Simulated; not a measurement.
TiPd3: convergence with k mesh

The system is TiPd3.

```
Pd Ti
1.0
     3.82000    0.00000    0.00000
     0.00000    3.82000    0.00000
     0.00000    0.00000    3.82000
Pd Ti
3 1
Direct
  0.50000 0.50000 0.00000
  0.50000 0.00000 0.50000
  0.00000 0.50000 0.50000
  0.00000 0.00000 0.00000
```

| Property | Result |
| --- | --- |
| Program | unnamed code |
| Task | convergence study |
| Functional | r2SCAN |
| Potentials or basis | NC |
| Cutoff | 1143 eV (not typed: the program's choice for these potentials) |
| k mesh | 2 × 2 × 2 |
| Occupations | fermi-dirac, width 0.1 eV |
| Spin | no spin polarisation |

These are the settings of the first run; the series varies k mesh, with any setting tied to it.

Hardware: 2 threads of Arm Neoverse V1 (shared host).

| k mesh | energy less the tightest run, at zero smearing (meV/atom) | pressure (GPa) | SCF cycles | CPU time (s) | peak memory (GiB) |
| --- | --- | --- | --- | --- | --- |
| 2 × 2 × 2 | 179.90 | 18.18 | 14 | 9.1 | 0.7 |
| 3 × 3 × 3 | 10.40 | 14.00 | 12 | 8.9 | 0.7 |
| 4 × 4 × 4 | 7.35 | 13.45 | 11 | 15 | 0.77 |
| 5 × 5 × 5 | 2.55 | 13.21 | 13 | 17 | 0.77 |
| 6 × 6 × 6 | 0.35 | 13.21 | 12 | 28 | 0.79 |
| 8 × 8 × 8 | -1.01 | 13.16 | 12 | 45 | 0.85 |
| 10 × 10 × 10 | 0.62 | 13.18 | 12 | 71 | 0.93 |
| 11 × 11 × 11 | 0.00 | 13.16 | 12 | 73 | 0.93 |

Against the tightest run, the energy stays within 1 meV/atom from 10 × 10 × 10 on; the pressure stays within 0.1 GPa from 5 × 5 × 5 on. Meshes of other sizes hit other points, so gaps and Fermi surfaces needn't settle smoothly. The tightest run that finished is the yardstick and may itself not be fully converged.

